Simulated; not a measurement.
# N₂ on a two-dimensional sheet of SnO: a probe moved over the surface at fixed height, part 3 of 3

How does the energy of N₂ on a two-dimensional sheet of SnO (4 atoms of substrate and one adsorbate in a 1 × 1 cell) change over two coordinates at once? A grid of runs gives the map.

DFT PBE+D3(BJ), scalar-relativistic, plane waves, PAW. Earlier steps stand in the parts before.

## 11. Grid point (3/8, 3/8) of the map's two axes

The input, input.yaml:

```yaml
crystal:
  lattice:
    - [3.8201526697, 0.0002954396, 0.0]
    - [-0.0003145245, 3.8201526682, 0.0]
    - [0.0, 0.0, 21.1630377761]
  atoms:
    - { symbol: Sn, position: [0.9999453086, 0.9999453086, 0.1890087823] }
    - { symbol: O, position: [0.9999461247, 0.4999461247, 0.2448381439] }
    - { symbol: O, position: [0.4999461247, 0.9999461247, 0.2448381439] }
    - { symbol: Sn, position: [0.4999453086, 0.4999453086, 0.3006675055] }
    - { symbol: "N", position: [0.8749453086, 0.8749453086, 0.4755006291] }
    - { symbol: "N", position: [0.8749453086, 0.8749453086, 0.5274780442] }
basis:
  ecutwfc: 420
kpoints:
  mp_grid: { grid: [7, 7, 1] }
hamiltonian:
  xc: pbe
  pseudopotentials: { kind: paw, paw: { folder: soft_1 } }
  dispersion: d3bj
scf:
  occupations: { method: gaussian, width: 0.05 }
output:
  forces: true
  eigenvalues: true
  write_density: true
  write_potential: true
  elf: true
  volumetric_format: npy
efield:
  axis: 3
  dipole_correction: true
  ramp_width: 0.04
```

The run is started by

```sh
> dft run input.yaml --threads 1 --pin off --max-ram 3072MiB --backend cpu --events-out ev --progress --plain --runs-dir out
```

What it wrote:

```text
Warning: RAYON_NUM_THREADS=1 ignored (pool sized by the plan → 1); use --threads N
Engine: dft, aarch64-unknown-linux-gnu
Pseudopotentials: kind: paw
Pseudopotential: Sn, paw, valence charge 14, recommended cutoff 420 eV (normal), <dir>
Pseudopotential: O, paw, valence charge 6, recommended cutoff 420 eV (normal), <dir>
Pseudopotential: N, paw, valence charge 5, recommended cutoff 420 eV (normal), <dir>
Functional definition: PBE
  parameter kappa = 0.804
  parameter beta = 0.06672455060314922
  exchange = pbe_x(kappa = kappa, mu = beta*pi^2/3)
  correlation = pbe_c(beta = beta)
Crystal: 6 atoms, lattice volume = 308.844 Å³
Basis set: ecut = 420 eV, 6015 PW (Γ), exchange–correlation on 54×54×288 points (8 copies of the dense FFT grid, shifted against one another)
Bands: 31, of which v1, the nominal top of the filled ones, is band 25 counted from 1 (24 counted from 0)
Symmetry: 2 space group operations
Space group: Cm (ITA 8), of the structure as read, at distance tolerance 6.8e-5 Å
k-points: 16 of 49 (time reversal used)
Non-local potential: Sn, projectors of the file, l = 0: 2, l = 1: 2, l = 2: 2, l = 3: 1
Non-local potential: O, projectors of the file, l = 0: 2, l = 1: 2, l = 2: 1
Non-local potential: N, projectors of the file, l = 0: 2, l = 1: 2, l = 2: 1
PAW form: soft (Blöchl's): semilocal exchange-correlation on the pseudo side does not see the compensation charge
PAW one-centre angular grid: Sn, 590 points (default); XC on 64 Gauss nodes
PAW one-centre angular grid: O, 110 points (default); XC on 64 Gauss nodes
PAW one-centre angular grid: N, 110 points (default); XC on 64 Gauss nodes
Initial wavefunctions: pseudopotential atomic-orbital guess
Functional: x = pbe(κ = 0.804, μ = 0.2195149727645171), c = pbe(β = 0.06672455060314922)
SCF iter   1: F=—  HF=-13956.995517 eV  |F-HF|=—  |Δ(HF+E_count)|=         —  Δρ=7.60e-2  dr2=1.87e1  ethr=3.10e-3  p=-0.000 e·Å  D=-5.07e-7 V/Å  ΔV_dip=0.00 eV  dr2_dipole=3.83e-7  V_vac-E_F(+/−)=5.79/5.79 eV  ⟨swp⟩=7.2  Hψ=2391  notcnv=0
efield: sawtooth ramp at fractional position 0.8382 (placed from the atoms, in the widest stretch of the axis that holds none; the zero of the levels goes with the place), width 0.0400; the density the first Hamiltonian is built on has a dipole p = -0.000 e·Å; the dipole correction subtracts the counter field D = -5.07e-7 V/Å, which shifts the + side's vacuum level by +0.00 eV against the − side's; the planar-averaged density in the ramp window peaks in size at 2.4e-6 e/Å³
preconditioner: auto → Resta (q_TF=auto, 2.014 Å⁻¹)  ε∞=1.8  [insulator: Δε(μ)=3.466 eV  Ē_g=16.590 eV  σ=0.050 eV  W_gap=1.00  n_scr=40 (ndim 8)  ℏωp=14.6 eV  f_vac=0.560  D(μ)=0.00/eV (n_scr^D=0)  ε∞_Penn≈1.8  vacuum switching on, ρ_ref=2.0e-2 e/Å³]
SCF iter   2: F=—  HF=-13953.595790 eV  |F-HF|=—  |Δ(HF+E_count)|=    3.40e0  Δρ=5.54e-2  dr2=7.46e0  ethr=3.10e-3  p=-0.003 e·Å  D=-1.67e-3 V/Å  ΔV_dip=0.04 eV  dr2_dipole=2.92e-4  V_vac-E_F(+/−)=3.54/3.51 eV  ⟨swp⟩=4.3  Hψ=1285  notcnv=0  defer=28
SCF iter   3: F=—  HF=-13952.232972 eV  |F-HF|=—  |Δ(HF+E_count)|=    1.36e0  Δρ=1.53e-2  dr2=5.28e-1  ethr=3.10e-3  p=-0.007 e·Å  D=-4.21e-3 V/Å  ΔV_dip=0.09 eV  dr2_dipole=1.24e-4  V_vac-E_F(+/−)=4.38/4.29 eV  ⟨swp⟩=3.1  Hψ=960  notcnv=0  defer=28
SCF iter   4: F=—  HF=-13952.128615 eV  |F-HF|=—  |Δ(HF+E_count)|=   1.04e-1  Δρ=4.58e-3  dr2=4.05e-2  ethr=1.06e-3  p=0.005 e·Å  D=3.21e-3 V/Å  ΔV_dip=-0.07 eV  dr2_dipole=3.62e-4  V_vac-E_F(+/−)=3.98/4.05 eV  ⟨swp⟩=2.1  Hψ=1093  notcnv=0  defer=28
SCF iter   5: F=—  HF=-13952.126902 eV  |F-HF|=—  |Δ(HF+E_count)|=   1.71e-3  Δρ=1.58e-3  dr2=9.01e-3  ethr=8.09e-5  p=-0.011 e·Å  D=-6.31e-3 V/Å  ΔV_dip=0.13 eV  dr2_dipole=7.01e-4  V_vac-E_F(+/−)=4.13/4.00 eV  ⟨swp⟩=2.1  Hψ=938  notcnv=0  defer=28
SCF iter   6: F=—  HF=-13952.125796 eV  |F-HF|=—  |Δ(HF+E_count)|=   1.11e-3  Δρ=5.86e-4  dr2=1.11e-3  ethr=1.80e-5  p=-0.000 e·Å  D=-3.00e-5 V/Å  ΔV_dip=0.00 eV  dr2_dipole=2.36e-5  V_vac-E_F(+/−)=4.06/4.05 eV  ⟨swp⟩=2.0  Hψ=1058  notcnv=0  defer=28
SCF iter   7: F=—  HF=-13952.125886 eV  |F-HF|=—  |Δ(HF+E_count)|=   8.99e-5  Δρ=1.48e-4  dr2=1.25e-4  ethr=2.22e-6  p=0.000 e·Å  D=9.45e-5 V/Å  ΔV_dip=-0.00 eV  dr2_dipole=2.53e-5  V_vac-E_F(+/−)=4.07/4.07 eV  ⟨swp⟩=2.1  Hψ=850  notcnv=0  defer=28
SCF iter   8: F=—  HF=-13952.125908 eV  |F-HF|=—  |Δ(HF+E_count)|=   2.16e-5  Δρ=6.75e-5  dr2=1.22e-5  ethr=2.50e-7  p=-0.002 e·Å  D=-1.10e-3 V/Å  ΔV_dip=0.02 eV  dr2_dipole=1.93e-8  V_vac-E_F(+/−)=4.08/4.05 eV  ⟨swp⟩=2.0  Hψ=585  notcnv=0  defer=28
SCF iter   9: F=—  HF=-13952.125707 eV  |F-HF|=—  |Δ(HF+E_count)|=   2.01e-4  Δρ=2.70e-5  dr2=2.58e-6  ethr=2.44e-8  p=-0.002 e·Å  D=-1.03e-3 V/Å  ΔV_dip=0.02 eV  dr2_dipole=3.71e-11  V_vac-E_F(+/−)=4.08/4.05 eV  ⟨swp⟩=2.0  Hψ=868  notcnv=0  defer=28
SCF iter  10: F=-13952.125707 eV  HF=-13952.125707 eV  |F-HF|=2.35e-8  |Δ(HF+E_count)|=   5.60e-8  Δρ=5.05e-6  dr2=8.19e-8  ethr=2.00e-10  p=-0.002 e·Å  D=-1.03e-3 V/Å  ΔV_dip=0.02 eV  dr2_dipole=6.56e-12  V_vac-E_F(+/−)=4.08/4.05 eV  ⟨swp⟩=17.9  Hψ=4579  notcnv=0
SCF 1 converged in 10 iterations: F = -13952.125707 eV  dr2 = 8.19e-8
WARN: The output density's exchange-correlation potential varies sharply where the density is thin. Do not read a vacuum level from v_tot or v_xc, or from such a field of the output density. On a cell that repeats whose density bears no net charge and no dipole along the vacuum's axis use v_es (v_loc + v_h of the components); under efield.dipole_correction with no amplitude use v_es + v_field, which holds any external_charges[].barrier, or the levels of the report's work_function block, which leave it out; under a non-zero efield.amplitude the vacuum is tilted and has no level; on a cell that repeats and bears such a dipole with no correction it is tilted too, and efield.dipole_correction with no amplitude gives each side of its ramp a level where efield: is served; in a cell that repeats whose density bears a net charge (total_charge, or a fill off its count) it is curved and has none; of a slab under crystal.periodic whose density bears no net charge use v_es, which has a level on each side, short of where the two are joined; of another it falls or rises all the way out and has none; of a slab beside external_charges read slab_vacuum_level instead, which it has where they leave it neutral. The grid or the basis barely resolves most such structure, and the values can differ between equally converged runs; as a rule a tighter scf.convergence.dr2_threshold does not remove it. Where the density itself ripples (under the LDA too) a higher basis.ecutwfc lessens it. The files hold the spikes' plane waves up to the density's cutoff. Files: v_tot_of_output_density and the like, and their columns of v_z.tsv (output.write_potential); v_xc_of_output_density and the like, and their columns of v_comp_z.tsv (output.write_potential_components). Measured: with its Gaussian average of σ = 0.25 Å subtracted twice, the exchange-correlation potential is over 0.1 eV at 132 of the grid points where the equally averaged density (valence and model cores) is under 1e-3 e/Å³, and 1.79 eV at the most among them, at an averaged density of 8.6e-4 e/Å³. The input density's (outcome.potential() and, of a run that writes arrays, v_tot and v_xc) is over 0.1 eV, so measured, at 133 points of its own thin density, 1.79 eV at the most. See output.write_potential in the manual, Limitations
SCF converged after 10 iterations
Free energy (F): -13952.125707 eV
Harris-Foulkes:  -13952.125707 eV  (|F-HF|=2.35e-8)
Internal energy: -13952.125707 eV  (E = F + TS)
E sigma→0 (E₀):  -13952.125707 eV
Fermi energy:    -0.118675 eV
Dipole field:    D = -0.001036 V/Å  (p = -0.001769 e·Å, saw-weighted, corrected)
Work function:   Φ+ = 4.0760 eV   Φ− = 4.0540 eV
Levels:          The Fermi level and band energies are counted from a zero that moves with the ramp; work functions are not
--- Per-component energies (eV) ---
  E_band       = -698.335835
  E_kinetic    = 916.576190
  E_local      = -26801.989482  (includes V_loc(G=0)·N_el)
  E_nonlocal   = 469.569781
  E_hartree    = 12987.413489
  E_xc         = -507.384479
  E_vxc        = -484.519658  (∫ρ·V_xc dr)
  E_paw        = -9319.443315  (= ΣΔE_a)
  E_vpaw       = -772.718084  (= ΣTr[D̂ρ^β])
  E_aug_tail   = 0.003740  (compensation charges beyond the density's cutoff)
  E_efield     = 0.000001  (sawtooth field / dipole correction)
  E_vefield    = -0.068060  (∫n·V_field dr)
  E_ewald      = 8303.777492
  E_disp       = -0.649123  (pairwise vdW)
  E_smearing   = -0.000000  (= −TS)
  E_closure    = 0.000000  (closes the sum)
  Σ components = -13952.125707   (vs F -13952.125707, Δ=0.00e0)
--- Forces (eV/Å), atoms counted from 1 ---
  atom   1  Sn    -0.00102443    -0.00102459     0.00387013
  atom   2  O     -0.00478193     0.00207269     0.00592489
  atom   3  O      0.00207345    -0.00478160     0.00592489
  atom   4  Sn    -0.00601059    -0.00601155     0.01954593
  atom   5  N      0.01639561     0.01639823    -0.36337003
  atom   6  N     -0.00661197    -0.00661302     0.32813984
  max |Σ_I F_I| component: 4.02e-5 eV/Å
--- Band table (eV; the first three rows and the last of 16) ---
  k-point 0: bands = ["-24.5964", "-22.0423", "-21.6829", "-21.6393", "-21.6393", "-21.6298", "-21.5975", "-21.5928", "-21.5638", "-21.5576", "-21.5576", "-20.1078", "-17.6086", "-9.9501", "-8.3562", "-7.8377", "-7.8374", "-6.7932", "-6.1067", "-6.1067", "-5.1583", "-3.5263", "-3.1204", "-3.1203", "-1.4960", "1.7003", "1.8278", "1.9491", "1.9518", "3.4718", "3.8224"]
  k-point 1: bands = ["-24.5929", "-22.0329", "-21.6829", "-21.6419", "-21.6387", "-21.6340", "-21.6236", "-21.5947", "-21.5864", "-21.5581", "-21.5493", "-19.9457", "-17.7040", "-9.9347", "-8.3068", "-7.9173", "-7.8313", "-6.7558", "-6.1004", "-5.9800", "-5.4276", "-3.7462", "-3.2973", "-3.0731", "-1.4754", "1.7588", "1.9602", "2.1310", "2.2940", "3.3716", "3.6876"]
  k-point 2: bands = ["-24.5849", "-22.0067", "-21.7747", "-21.6479", "-21.6431", "-21.6382", "-21.6354", "-21.5871", "-21.5695", "-21.5610", "-21.5454", "-19.5348", "-17.9910", "-9.8999", "-8.1404", "-8.0760", "-7.8166", "-6.6861", "-6.1999", "-5.9357", "-5.6158", "-4.1518", "-3.7716", "-2.8612", "-1.4871", "1.4528", "1.9880", "2.3485", "2.6519", "3.2161", "3.7506"]
  k-point 15: bands = ["-24.5613", "-21.9770", "-21.9628", "-21.6495", "-21.6488", "-21.6170", "-21.6160", "-21.5538", "-21.5509", "-21.5378", "-21.5361", "-18.5583", "-18.4284", "-9.8025", "-8.8629", "-8.7305", "-8.1383", "-8.1325", "-6.5089", "-5.4674", "-5.2394", "-2.7341", "-2.5021", "-2.2412", "-2.0246", "1.3291", "1.4098", "1.6817", "1.8937", "3.6840", "3.8126"]
```

Wall time 21 s (1 thread of Arm Neoverse V1, shared host); peak memory 0.46 GiB.

Read from this run: gap on the mesh 2.69 eV; ionisation potential 5.42 eV (top face), 5.40 eV (bottom face); electron affinity 2.73 eV (top face), 2.71 eV (bottom face).

The maps below are laid out on this run's own conventional cell (a, b, c = 5.402, 5.403, 21.163 Å).

Density in a lattice plane of the grid's cell (edges 5.40 and 21.16 Å, at 0.000 of the third edge), which holds Sn and N.

Ten even steps from ' ' (0.00 e/Å³) to '@' (12.74 e/Å³):
```
            
            
            
            
            
            
            
            
          ..
          ::
          ..
            
            
      @@    
            
%%          
..          
            
            
            
```
Columns run along the first of these edges and rows up along the second, over one cell in 6 and 20 even steps from the bottom left corner. Atoms in the plane (fractional): Sn at (1.00, 0.19), Sn at (0.50, 0.30), N at (0.87, 0.48), N at (0.87, 0.53).

ELF in the same plane.

Ten even steps from ' ' (0.00) to '@' (0.95):
```
            
            
            
            
            
            
            
**      --%%
@@::    **@@
##..    ==%%
@@..    **@@
    **%%    
  ..##++##..
    ::  ::  
..    ..    
  ::      ::
--**..  ..**
@@@@      @@
##::      ::
            
```
Columns run along the first of these edges and rows up along the second, over one cell in 6 and 20 even steps from the bottom left corner. Atoms in the plane (fractional): Sn at (1.00, 0.19), Sn at (0.50, 0.30), N at (0.87, 0.48), N at (0.87, 0.53).

Both are smooth fields of the valence electrons: close to the nuclei they are not physical.

Maxima of ELF outside the ion cores: 0.97 beside N, off the lines to its neighbours, 0.8 Å from N; 0.95 outside the outer layer, 2.1 Å from Sn; 0.84 on the N–N line, 0.5 Å from N.

## 12. All points together

15 points were computed, 49 more follow by symmetry. Energies in meV, from the lowest computed point:

```csv
"position of N5 along the second surface vector, from above Sn4 ↓, position of N5 along the first surface vector, from above Sn4 →",0/8,1/8,2/8,3/8,4/8,5/8,6/8,7/8
7/8,51.3,45.0,30.3,16.8,11.4,16.8,30.3,45.0
6/8,34.7,30.3,20.0,10.4,6.6,10.4,20.0,30.3
5/8,19.5,16.8,10.4,4.3,1.9,4.3,10.4,16.8
4/8,13.5,11.4,6.6,1.9,0.0,1.9,6.6,11.4
3/8,19.5,16.8,10.4,4.3,1.9,4.3,10.4,16.8
2/8,34.7,30.3,20.0,10.4,6.6,10.4,20.0,30.3
1/8,51.3,45.0,30.3,16.8,11.4,16.8,30.3,45.0
0/8,58.6,51.3,34.7,19.5,13.5,19.5,34.7,51.3
```

Geometry at the lowest point:

```xyz
6
Lattice="3.820 0.000 0.000 0.000 3.820 0.000 0.000 0.000 21.163" Properties=species:S:1:pos:R:3 pbc="T T T"
Sn    3.820    3.820    4.000
O     3.820    1.910    5.181
O     1.910    3.820    5.181
Sn    1.910    1.910    6.363
N     3.820    3.820   10.063
N     3.820    3.820   11.163
```

The band gap on the k-mesh (eV) at each point:

```tsv
position of N5 along the second surface vector, from above Sn4 ↓, position of N5 along the first surface vector, from above Sn4 →	0/8	1/8	2/8	3/8	4/8	5/8	6/8	7/8
7/8	2.38	2.43	2.50	2.55	2.58	2.55	2.50	2.43
6/8	2.46	2.50	2.58	2.62	2.64	2.62	2.58	2.50
5/8	2.53	2.55	2.62	2.69	2.70	2.69	2.62	2.55
4/8	2.55	2.58	2.64	2.70	2.72	2.70	2.64	2.58
3/8	2.53	2.55	2.62	2.69	2.70	2.69	2.62	2.55
2/8	2.46	2.50	2.58	2.62	2.64	2.62	2.58	2.50
1/8	2.38	2.43	2.50	2.55	2.58	2.55	2.50	2.43
0/8	2.35	2.38	2.46	2.53	2.55	2.53	2.46	2.38
```

Energy (meV) at eleven even steps along the easiest path on the interpolated surface, from (4/8, 4/8) of the map's two axes: 0.0, 1.2, 4.3, 8.4, 11.9, 13.5, 12.2, 8.9, 4.9, 1.5, 0.0.

## 13. Results

The summary covers parts 1 to 3.

| quantity | value |
| --- | --- |
| lowest point | a fourfold hollow over a third-layer Sn atom, (4/8, 4/8) of the map's two axes |
| highest computed point | (0/8, 0/8) of the map's two axes, 58.6 meV above the lowest |
| band gap on the k-mesh (eV) | 2.35 at (0/8, 0/8) of the map's two axes to 2.72 at (4/8, 4/8) of the map's two axes; 2.72 at the lowest point |
| time for all points | 5.5 min on 1 thread, shared host |
| step 8, run with chi_scale 0.0 (against step 7) | 0.0 meV/atom |

In words: The lowest computed point is at a fourfold hollow over a third-layer Sn atom, (4/8, 4/8) of the map's two axes. The grid shows no well of another kind. The highest computed point, the top site over a surface Sn atom, (0/8, 0/8) of the map's two axes, lies 58.6 meV above the lowest. On the interpolated surface the easiest way out of the lowest well to its copy in the next cell or period passes a barrier of about 14 meV. The host is rigid and the atom is kept to this plane, so wells and barriers of the map are not those of diffusion.

The gaps are Kohn-Sham values of a semilocal functional, not quasiparticle or optical gaps. Such gaps usually fall short of the measured ones. Spin-orbit coupling is left out, though the cell holds Sn; it can move the gap.
